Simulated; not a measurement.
# Ti3Al: a series of runs

Runs on Ti3Al, each read by itself: gap and moments.

Program: an electronic-structure code. Level of theory: DFT PBE, scalar-relativistic, plane waves, PAW. These are calculated values, not measurements.

4 further runs of the same task are left out: 4 set aside as unsound or not needed.

## (1) The structure to begin with

The structure is hexagonal, space group P-6m2 (No. 187). Conventional cell: a = 2.930 Å, b = 2.930 Å, c = 9.232 Å, α = 90.00°, β = 90.00°, γ = 120.00°. Ti (site symmetry -6m2) has 12 Ti at 2.86 to 2.93 Å as nearest neighbours. Ti (site symmetry 3m) has 9 Ti at 2.86 to 2.93 Å and 3 Al at 2.86 Å as nearest neighbours. Around Al (site symmetry -6m2) lie 6 Ti at 2.86 Å and 6 Al at 2.93 Å.

Structure file:

```xyz
4
Lattice="2.9297 0.0000 0.0000 -1.4649 2.5372 0.0000 0.0000 0.0000 9.2315" Properties=species:S:1:pos:R:3 pbc="T T T"
Ti    1.4649    0.8457    0.0000
Ti    0.0000    1.6915    6.9279
Ti    0.0000    1.6915    2.3037
Al    1.4649    0.8457    4.6158
```

## (2) Volume 17.155 Å³ an atom, total moment held at 1.000 muB a cell

input.yaml

```yaml
crystal:
  lattice:
    - [2.9297375378, 0.0, 0.0]
    - [-1.4648687689, 2.5372271342, 0.0]
    - [0.0, 0.0, 9.2315308791]
  atoms:
    - { symbol: Ti, position: [0.6666666667, 0.3333333333, 0.0], spin: 0.333 }
    - { symbol: Ti, position: [0.3333333333, 0.6666666667, 0.7504575714], spin: 0.333 }
    - { symbol: Ti, position: [0.3333333333, 0.6666666667, 0.2495424286], spin: 0.333 }
    - { symbol: Al, position: [0.6666666667, 0.3333333333, 0.5] }
basis:
  ecutwfc: 520.0
kpoints:
  mp_grid: { grid: [18, 18, 6] }
hamiltonian:
  xc: pbe
  pseudopotentials: { kind: paw, paw: { folder: soft_1 } }
scf:
  occupations: { method: gaussian, width: 0.15 }
  lower_state_search: "off"
output:
  forces: true
  stress: true
  eigenvalues: true
  populations: true
magnetization:
  spin_polarized: true
  initial_magnetization: 1.0
  spin_locking: { lock_magnetization: hard }
```

On the command line:

```bash
$ dft run input.yaml --threads 4 --pin off --max-ram 8192MiB --backend cpu --events-out ev --progress --plain --runs-dir out
```

Log, shortened:

```text
Warning: output.stress: scf.convergence.dr2_threshold = 1e-7 eV (the SCF's general default) is looser than the 4e-10 eV advised for a printed stress (1e-10 eV for each atom of the cell: 4). What an SCF threshold leaves in a stress goes as its square root, and in the free energy as the [...]
Warning: RAYON_NUM_THREADS=4 ignored (pool sized by the plan → 4); use --threads N
[...]
Pseudopotentials: kind: paw
Pseudopotential: Ti, paw, valence charge 12, recommended cutoff 420 eV (normal), <dir>
Pseudopotential: Al, paw, valence charge 3, recommended cutoff 420 eV (normal), <dir>
Functional definition: PBE
[...]
Crystal: 4 atoms, lattice volume = 68.622 Å³
Basis set: ecut = 520 eV, 1907 PW (Γ), exchange–correlation on 48×48×144 points (8 copies of the dense FFT grid, shifted against one another)
Bands: 24, of which v1, the nominal top of the filled ones, is band 20 counted from 1 (19 counted from 0)
Symmetry: 12 space group operations
Space group: P-6m2 (ITA 187), of the structure as read, at distance tolerance 4.1e-5 Å
Magnetic group: BNS 187.209 (UNI 1439), of the structure as read, at distance tolerance 4.1e-5 Å
k-points: 148 of 1944 (time reversal used)
[...]
Starting moments: Σ|m| = 1 μB on 4 of 4 sites
[...]
SCF iter   1: F=—  HF=-8037.716564 eV  |F-HF|=—  |Δ(HF+E_count)|=         —  Δρ=3.26e-2 (↑3.26e-2 ↓1.94e-2)  dr2=3.43e0  dr2_m=5.15e-2  M=1.000 μB ∫|m|=1.000 μB  β_m=0.30  ethr=3.10e-3  ⟨swp⟩=4.8  Hψ=25867  notcnv=0
[...]
spin=Collinear: Kerker preconditioning applied to the charge; magnetization (m = ρ↑ − ρ↓) channel mixes plain (no charge-response kernel on spin).
[...]
SCF converged after 12 iterations
Stability checked in part: among states of this total moment the steps that led to this state did not find it unstable. No probe was made; neither looks for a lower state of another moment (fixed_total_moment; see scf.lower_state_search)
Magnetization: 1.0000 μB (20.0000 up, 19.0000 down)
Absolute magnetization: 1.0001 μB (∫|ρ↑−ρ↓|, with the PAW one-centre terms)
Spin contamination: 0.0047 ħ² per cell (⟨S²⟩ above its minimum at these occupations)
Per-site moments (μB) at R_I (Å): [(0.15050856308123073, 1.178910551443652), (0.2735200965808075, 1.178910551443652), (0.27352009658080756, 1.1789105514436524), (0.036153424368848074, 1.1817213256751304)]
Free energy (F): -8036.984621 eV
[...]
E sigma→0 (E₀):  -8036.958720 eV
Entropy (-TS):   -0.051802 eV (-12.951 meV/atom)
Fermi energy:    11.724621 (↑ 11.854561, ↓ 11.594681) eV
[...]
--- Forces (eV/Å), atoms counted from 1 ---
  atom   1  Ti     0.00000000    -0.00000000     0.00000000
  atom   2  Ti     0.00000000     0.00000000    -0.07103341
  atom   3  Ti     0.00000000     0.00000000     0.07103341
  atom   4  Al    -0.00000000     0.00000000     0.00000000
[...]
--- Stress (GPa, compression-positive) ---
       -0.021154       0.000000       0.000000
        0.000000      -0.021154       0.000000
        0.000000       0.000000       0.844408
  P = ⅓ Tr σ = 0.2674 GPa (2.674 kbar)
--- Band table (eV; the first three rows and the last of 296) ---
[... band rows left out ...]
[...]
--- Löwdin populations: 4 sites ---
  site symbol       q [e]    m [muB]
     0     Ti     11.8278     0.1851
     1     Ti     11.6769     0.3518
     2     Ti     11.6769     0.3518
     3     Al      3.4308     0.0684
  spilling = 0.009939 (of n_electrons = 39.000000)
```

Run time: 30 s. Hardware: 4 threads of Intel Xeon Platinum 8375C at 2.90GHz (Ice Lake), shared host; peak memory 0.78 GiB.

## (3) Volume 14.067 Å³ an atom, total moment held at 2.000 muB a cell

input.yaml

```yaml
crystal:
  lattice:
    - [2.7421757042, 0.0, 0.0]
    - [-1.3710878521, 2.3747938215, 0.0]
    - [0.0, 0.0, 8.6405281573]
  atoms:
    - { symbol: Ti, position: [0.6666666667, 0.3333333333, 0.0], spin: 0.667 }
    - { symbol: Ti, position: [0.3333333333, 0.6666666667, 0.7504575714], spin: 0.667 }
    - { symbol: Ti, position: [0.3333333333, 0.6666666667, 0.2495424286], spin: 0.667 }
    - { symbol: Al, position: [0.6666666667, 0.3333333333, 0.5] }
basis:
  ecutwfc: 520.0
kpoints:
  mp_grid: { grid: [18, 18, 6] }
hamiltonian:
  xc: pbe
  pseudopotentials: { kind: paw, paw: { folder: soft_1 } }
scf:
  occupations: { method: gaussian, width: 0.15 }
  lower_state_search: "off"
output:
  forces: true
  stress: true
  eigenvalues: true
  populations: true
magnetization:
  spin_polarized: true
  initial_magnetization: 2.0
  spin_locking: { lock_magnetization: hard }
```

On the command line:

```bash
$ dft run input.yaml --threads 4 --pin off --max-ram 8192MiB --backend cpu --events-out ev --progress --plain --runs-dir out
```

Log, shortened:

```text
Warning: output.stress: scf.convergence.dr2_threshold = 1e-7 eV (the SCF's general default) is looser than the 4e-10 eV advised for a printed stress (1e-10 eV for each atom of the cell: 4). What an SCF threshold leaves in a stress goes as its square root, and in the free energy as the [...]
Warning: RAYON_NUM_THREADS=4 ignored (pool sized by the plan → 4); use --threads N
[...]
[... 4 set-up lines as earlier in the session ...]
[...]
Crystal: 4 atoms, lattice volume = 56.268 Å³
Basis set: ecut = 520 eV, 1485 PW (Γ), exchange–correlation on 48×48×144 points (8 copies of the dense FFT grid, shifted against one another)
Bands: 25, of which v1, the nominal top of the filled ones, is band 20 counted from 1 (19 counted from 0)
[... 1 set-up line as earlier in the session ...]
Space group: P-6m2 (ITA 187), of the structure as read, at distance tolerance 3.8e-5 Å
[...]
Per-site moments (μB) at R_I (Å): [(0.3942596112406312, 1.1034366832686433), (0.45781817563088556, 1.1034366832686433), (0.4578181756308852, 1.1034366832686433), (0.08404965843811568, 1.1060675116988214)]
Free energy (F): -8035.727811 eV
[...]
E sigma→0 (E₀):  -8035.706297 eV
Entropy (-TS):   -0.043027 eV (-10.757 meV/atom)
Fermi energy:    14.836635 (↑ 15.132021, ↓ 14.541249) eV
[...]
--- Forces (eV/Å), atoms counted from 1 ---
  atom   1  Ti     0.00000000     0.00000000     0.00000000
  atom   2  Ti     0.00000000    -0.00000000    -0.34658435
  atom   3  Ti     0.00000000    -0.00000000     0.34658435
  atom   4  Al    -0.00000000     0.00000000     0.00000000
[...]
--- Stress (GPa, compression-positive) ---
       29.069162       0.000000       0.000000
        0.000000      29.069162       0.000000
        0.000000       0.000000      35.952549
  P = ⅓ Tr σ = 31.3636 GPa (313.636 kbar)
--- Band table (eV; the first three rows and the last of 296) ---
[... band rows left out ...]
[...]
--- Löwdin populations: 4 sites ---
  site symbol       q [e]    m [muB]
     0     Ti     11.8927     0.5055
     1     Ti     11.7442     0.6171
     2     Ti     11.7442     0.6171
     3     Al      3.3177     0.1690
  spilling = 0.007723 (of n_electrons = 39.000000)
```

Run time: 30 s. Hardware: 4 threads of Intel Xeon Platinum 8375C at 2.90GHz (Ice Lake), shared host; peak memory 0.72 GiB.

## (4) Volume 14.067 Å³ an atom, total moment held at 3.000 muB a cell

input.yaml

```yaml
crystal:
  lattice:
    - [2.7421757042, 0.0, 0.0]
    - [-1.3710878521, 2.3747938215, 0.0]
    - [0.0, 0.0, 8.6405281573]
  atoms:
    - { symbol: Ti, position: [0.6666666667, 0.3333333333, 0.0], spin: 1.0 }
    - { symbol: Ti, position: [0.3333333333, 0.6666666667, 0.7504575714], spin: 1.0 }
    - { symbol: Ti, position: [0.3333333333, 0.6666666667, 0.2495424286], spin: 1.0 }
    - { symbol: Al, position: [0.6666666667, 0.3333333333, 0.5] }
basis:
  ecutwfc: 520.0
kpoints:
  mp_grid: { grid: [18, 18, 6] }
hamiltonian:
  xc: pbe
  pseudopotentials: { kind: paw, paw: { folder: soft_1 } }
scf:
  occupations: { method: gaussian, width: 0.15 }
  lower_state_search: "off"
output:
  forces: true
  stress: true
  eigenvalues: true
  populations: true
magnetization:
  spin_polarized: true
  initial_magnetization: 3.0
  spin_locking: { lock_magnetization: hard }
```

On the command line:

```bash
$ dft run input.yaml --threads 4 --pin off --max-ram 8192MiB --backend cpu --events-out ev --progress --plain --runs-dir out
```

Log, shortened:

```text
Warning: output.stress: scf.convergence.dr2_threshold = 1e-7 eV (the SCF's general default) is looser than the 4e-10 eV advised for a printed stress (1e-10 eV for each atom of the cell: 4). What an SCF threshold leaves in a stress goes as its square root, and in the free energy as the [...]
Warning: RAYON_NUM_THREADS=4 ignored (pool sized by the plan → 4); use --threads N
[...]
[... 4 set-up lines as earlier in the session ...]
[...]
Crystal: 4 atoms, lattice volume = 56.268 Å³
Basis set: ecut = 520 eV, 1485 PW (Γ), exchange–correlation on 48×48×144 points (8 copies of the dense FFT grid, shifted against one another)
Bands: 26, of which v1, the nominal top of the filled ones, is band 20 counted from 1 (19 counted from 0)
[... 2 set-up lines as earlier in the session ...]
[...]
Per-site moments (μB) at R_I (Å): [(0.5857477985801858, 1.1034366832686433), (0.7162955186704422, 1.1034366832686433), (0.7162955186704419, 1.1034366832686433), (0.10477418592942489, 1.1060675116988214)]
Free energy (F): -8035.365329 eV
[...]
E sigma→0 (E₀):  -8035.338770 eV
Entropy (-TS):   -0.053117 eV (-13.279 meV/atom)
Fermi energy:    14.856149 (↑ 15.278148, ↓ 14.434150) eV
[...]
--- Forces (eV/Å), atoms counted from 1 ---
  atom   1  Ti     0.00000000     0.00000000     0.00000000
  atom   2  Ti     0.00000000    -0.00000000    -0.49440419
  atom   3  Ti     0.00000000    -0.00000000     0.49440419
  atom   4  Al     0.00000000     0.00000000     0.00000000
[...]
--- Stress (GPa, compression-positive) ---
       29.757777       0.000000       0.000000
        0.000000      29.757777       0.000000
        0.000000       0.000000      39.254851
  P = ⅓ Tr σ = 32.9235 GPa (329.235 kbar)
--- Band table (eV; the first three rows and the last of 296) ---
[... band rows left out ...]
[...]
--- Löwdin populations: 4 sites ---
  site symbol       q [e]    m [muB]
     0     Ti     11.8874     0.7418
     1     Ti     11.7435     0.9630
     2     Ti     11.7435     0.9630
     3     Al      3.3199     0.2048
  spilling = 0.007838 (of n_electrons = 39.000000)
```

Run time: 32 s. Hardware: 4 threads of Intel Xeon Platinum 8375C at 2.90GHz (Ice Lake), shared host; peak memory 0.74 GiB.

## (5) Volume 14.067 Å³ an atom, total moment held at 1.000 muB a cell

input.yaml

```yaml
crystal:
  lattice:
    - [2.7421757042, 0.0, 0.0]
    - [-1.3710878521, 2.3747938215, 0.0]
    - [0.0, 0.0, 8.6405281573]
  atoms:
    - { symbol: Ti, position: [0.6666666667, 0.3333333333, 0.0], spin: 0.333 }
    - { symbol: Ti, position: [0.3333333333, 0.6666666667, 0.7504575714], spin: 0.333 }
    - { symbol: Ti, position: [0.3333333333, 0.6666666667, 0.2495424286], spin: 0.333 }
    - { symbol: Al, position: [0.6666666667, 0.3333333333, 0.5] }
basis:
  ecutwfc: 520.0
kpoints:
  mp_grid: { grid: [18, 18, 6] }
hamiltonian:
  xc: pbe
  pseudopotentials: { kind: paw, paw: { folder: soft_1 } }
scf:
  occupations: { method: gaussian, width: 0.15 }
  lower_state_search: "off"
output:
  forces: true
  stress: true
  eigenvalues: true
  populations: true
magnetization:
  spin_polarized: true
  initial_magnetization: 1.0
  spin_locking: { lock_magnetization: hard }
```

On the command line:

```bash
$ dft run input.yaml --threads 4 --pin off --max-ram 8192MiB --backend cpu --events-out ev --progress --plain --runs-dir out
```

Log, shortened:

```text
Warning: output.stress: scf.convergence.dr2_threshold = 1e-7 eV (the SCF's general default) is looser than the 4e-10 eV advised for a printed stress (1e-10 eV for each atom of the cell: 4). What an SCF threshold leaves in a stress goes as its square root, and in the free energy as the [...]
Warning: RAYON_NUM_THREADS=4 ignored (pool sized by the plan → 4); use --threads N
[...]
[... 4 set-up lines as earlier in the session ...]
[...]
Crystal: 4 atoms, lattice volume = 56.268 Å³
Basis set: ecut = 520 eV, 1485 PW (Γ), exchange–correlation on 48×48×144 points (8 copies of the dense FFT grid, shifted against one another)
Bands: 24, of which v1, the nominal top of the filled ones, is band 20 counted from 1 (19 counted from 0)
[... 2 set-up lines as earlier in the session ...]
[...]
Per-site moments (μB) at R_I (Å): [(0.19624977423645387, 1.1034366832686433), (0.2134131837429235, 1.1034366832686433), (0.21341318374292353, 1.1034366832686433), (0.056739934994435096, 1.1060675116988214)]
Free energy (F): -8035.948460 eV
[...]
E sigma→0 (E₀):  -8035.925936 eV
Entropy (-TS):   -0.045047 eV (-11.262 meV/atom)
Fermi energy:    14.797427 (↑ 14.945364, ↓ 14.649489) eV
[...]
--- Forces (eV/Å), atoms counted from 1 ---
  atom   1  Ti     0.00000000     0.00000000     0.00000000
  atom   2  Ti     0.00000000    -0.00000000    -0.19452661
  atom   3  Ti     0.00000000    -0.00000000     0.19452661
  atom   4  Al    -0.00000000     0.00000000     0.00000000
[...]
--- Stress (GPa, compression-positive) ---
       29.206317       0.000000       0.000000
        0.000000      29.206317       0.000000
        0.000000       0.000000      34.011844
  P = ⅓ Tr σ = 30.8082 GPa (308.082 kbar)
--- Band table (eV; the first three rows and the last of 296) ---
[... band rows left out ...]
[...]
--- Löwdin populations: 4 sites ---
  site symbol       q [e]    m [muB]
     0     Ti     11.8911     0.2586
     1     Ti     11.7426     0.2895
     2     Ti     11.7426     0.2895
     3     Al      3.3210     0.1138
  spilling = 0.007760 (of n_electrons = 39.000000)
```

It took 31 s on 4 threads of Intel Xeon Platinum 8375C at 2.90GHz (Ice Lake), shared host; peak memory 0.72 GiB.

## (6) Volume 14.067 Å³ an atom, total moment held at 2.500 muB a cell

input.yaml

```yaml
crystal:
  lattice:
    - [2.7421757042, 0.0, 0.0]
    - [-1.3710878521, 2.3747938215, 0.0]
    - [0.0, 0.0, 8.6405281573]
  atoms:
    - { symbol: Ti, position: [0.6666666667, 0.3333333333, 0.0], spin: 0.833 }
    - { symbol: Ti, position: [0.3333333333, 0.6666666667, 0.7504575714], spin: 0.833 }
    - { symbol: Ti, position: [0.3333333333, 0.6666666667, 0.2495424286], spin: 0.833 }
    - { symbol: Al, position: [0.6666666667, 0.3333333333, 0.5] }
basis:
  ecutwfc: 520.0
kpoints:
  mp_grid: { grid: [18, 18, 6] }
hamiltonian:
  xc: pbe
  pseudopotentials: { kind: paw, paw: { folder: soft_1 } }
scf:
  occupations: { method: gaussian, width: 0.15 }
  lower_state_search: "off"
output:
  forces: true
  stress: true
  eigenvalues: true
  populations: true
magnetization:
  spin_polarized: true
  initial_magnetization: 2.5
  spin_locking: { lock_magnetization: hard }
```

On the command line:

```bash
$ dft run input.yaml --threads 4 --pin off --max-ram 8192MiB --backend cpu --events-out ev --progress --plain --runs-dir out
```

Log, shortened:

```text
Warning: output.stress: scf.convergence.dr2_threshold = 1e-7 eV (the SCF's general default) is looser than the 4e-10 eV advised for a printed stress (1e-10 eV for each atom of the cell: 4). What an SCF threshold leaves in a stress goes as its square root, and in the free energy as the [...]
Warning: RAYON_NUM_THREADS=4 ignored (pool sized by the plan → 4); use --threads N
[...]
[... 4 set-up lines as earlier in the session ...]
[...]
Crystal: 4 atoms, lattice volume = 56.268 Å³
Basis set: ecut = 520 eV, 1485 PW (Γ), exchange–correlation on 48×48×144 points (8 copies of the dense FFT grid, shifted against one another)
Bands: 25, of which v1, the nominal top of the filled ones, is band 20 counted from 1 (19 counted from 0)
[... 2 set-up lines as earlier in the session ...]
[...]
Per-site moments (μB) at R_I (Å): [(0.48633841034382214, 1.1034366832686433), (0.5893116148318382, 1.1034366832686433), (0.5893116148318376, 1.1034366832686433), (0.09360957116599669, 1.1060675116988214)]
Free energy (F): -8035.562359 eV
[...]
E sigma→0 (E₀):  -8035.538473 eV
Entropy (-TS):   -0.047771 eV (-11.943 meV/atom)
Fermi energy:    14.844286 (↑ 15.208815, ↓ 14.479757) eV
[...]
--- Forces (eV/Å), atoms counted from 1 ---
  atom   1  Ti     0.00000000     0.00000000     0.00000000
  atom   2  Ti    -0.00000000    -0.00000000    -0.42074378
  atom   3  Ti    -0.00000000    -0.00000000     0.42074378
  atom   4  Al     0.00000000     0.00000000     0.00000000
[...]
--- Stress (GPa, compression-positive) ---
       29.341126       0.000000       0.000000
       -0.000000      29.341126       0.000000
        0.000000       0.000000      37.547569
  P = ⅓ Tr σ = 32.0766 GPa (320.766 kbar)
--- Band table (eV; the first three rows and the last of 296) ---
[... band rows left out ...]
[...]
--- Löwdin populations: 4 sites ---
  site symbol       q [e]    m [muB]
     0     Ti     11.8903     0.6184
     1     Ti     11.7437     0.7931
     2     Ti     11.7437     0.7931
     3     Al      3.3193     0.1857
  spilling = 0.007771 (of n_electrons = 39.000000)
```

Run time: 31 s. Hardware: 4 threads of Intel Xeon Platinum 8375C at 2.90GHz (Ice Lake), shared host; peak memory 0.73 GiB.

## (7) Volume 17.155 Å³ an atom, total moment held at 2.500 muB a cell

input.yaml, as its differences from that of step 6:

```diff
@@ -2,5 +2,5 @@
   lattice:
-    - [2.7421757042, 0.0, 0.0]
-    - [-1.3710878521, 2.3747938215, 0.0]
-    - [0.0, 0.0, 8.6405281573]
+    - [2.9297375378, 0.0, 0.0]
+    - [-1.4648687689, 2.5372271342, 0.0]
+    - [0.0, 0.0, 9.2315308791]
   atoms:
```

On the command line:

```bash
$ dft run input.yaml --threads 4 --pin off --max-ram 8192MiB --backend cpu --events-out ev --progress --plain --runs-dir out
```

Log, shortened:

```text
Warning: output.stress: scf.convergence.dr2_threshold = 1e-7 eV (the SCF's general default) is looser than the 4e-10 eV advised for a printed stress (1e-10 eV for each atom of the cell: 4). What an SCF threshold leaves in a stress goes as its square root, and in the free energy as the [...]
Warning: RAYON_NUM_THREADS=4 ignored (pool sized by the plan → 4); use --threads N
[...]
[... 4 set-up lines as earlier in the session ...]
[...]
Crystal: 4 atoms, lattice volume = 68.622 Å³
Basis set: ecut = 520 eV, 1907 PW (Γ), exchange–correlation on 48×48×144 points (8 copies of the dense FFT grid, shifted against one another)
Bands: 25, of which v1, the nominal top of the filled ones, is band 20 counted from 1 (19 counted from 0)
[... 2 set-up lines as earlier in the session ...]
[...]
Per-site moments (μB) at R_I (Å): [(0.4093919362896129, 1.178910551443652), (0.6781299939292099, 1.178910551443652), (0.6781299939292095, 1.1789105514436524), (0.06918369677448695, 1.1817213256751304)]
Free energy (F): -8036.682799 eV
[...]
E sigma→0 (E₀):  -8036.651935 eV
Entropy (-TS):   -0.061729 eV (-15.432 meV/atom)
Fermi energy:    11.795141 (↑ 12.059922, ↓ 11.530360) eV
[...]
--- Forces (eV/Å), atoms counted from 1 ---
  atom   1  Ti     0.00000000    -0.00000000     0.00000000
  atom   2  Ti     0.00000000     0.00000000    -0.24092714
  atom   3  Ti    -0.00000000     0.00000000     0.24092714
  atom   4  Al     0.00000000     0.00000000     0.00000000
[...]
--- Stress (GPa, compression-positive) ---
        0.281256       0.000000       0.000000
        0.000000       0.281256       0.000000
        0.000000       0.000000       3.423193
  P = ⅓ Tr σ = 1.3286 GPa (13.286 kbar)
--- Band table (eV; the first three rows and the last of 296) ---
[... band rows left out ...]
[...]
--- Löwdin populations: 4 sites ---
  site symbol       q [e]    m [muB]
     0     Ti     11.8334     0.4904
     1     Ti     11.6808     0.8756
     2     Ti     11.6808     0.8756
     3     Al      3.4234     0.1395
  spilling = 0.009783 (of n_electrons = 39.000000)
```

Wall time 26 s (4 threads of Intel Xeon Platinum 8375C at 2.90GHz (Ice Lake), shared host); peak memory 0.81 GiB.

## (8) Results

| step | level | volume (Å³/atom) | pressure (GPa) | gap on the mesh (eV) | largest spin moment (μB) | time |
| --- | --- | --- | --- | --- | --- | --- |
| 2 | PBE, scalar-relativistic | 17.155 | 0.3 | metal | 0.27 | 30 s |
| 3 | PBE, scalar-relativistic | 14.067 | 31.4 | metal | 0.46 | 30 s |
| 4 | PBE, scalar-relativistic | 14.067 | 32.9 | metal | 0.72 | 32 s |
| 5 | PBE, scalar-relativistic | 14.067 | 30.8 | metal | 0.21 | 31 s |
| 6 | PBE, scalar-relativistic | 14.067 | 32.1 | metal | 0.59 | 31 s |
| 7 | PBE, scalar-relativistic | 17.155 | 1.3 | metal | 0.68 | 26 s |

Each row holds for the state that its run reached, which need not be the ground state, so the rows aren't joined into a trend here.
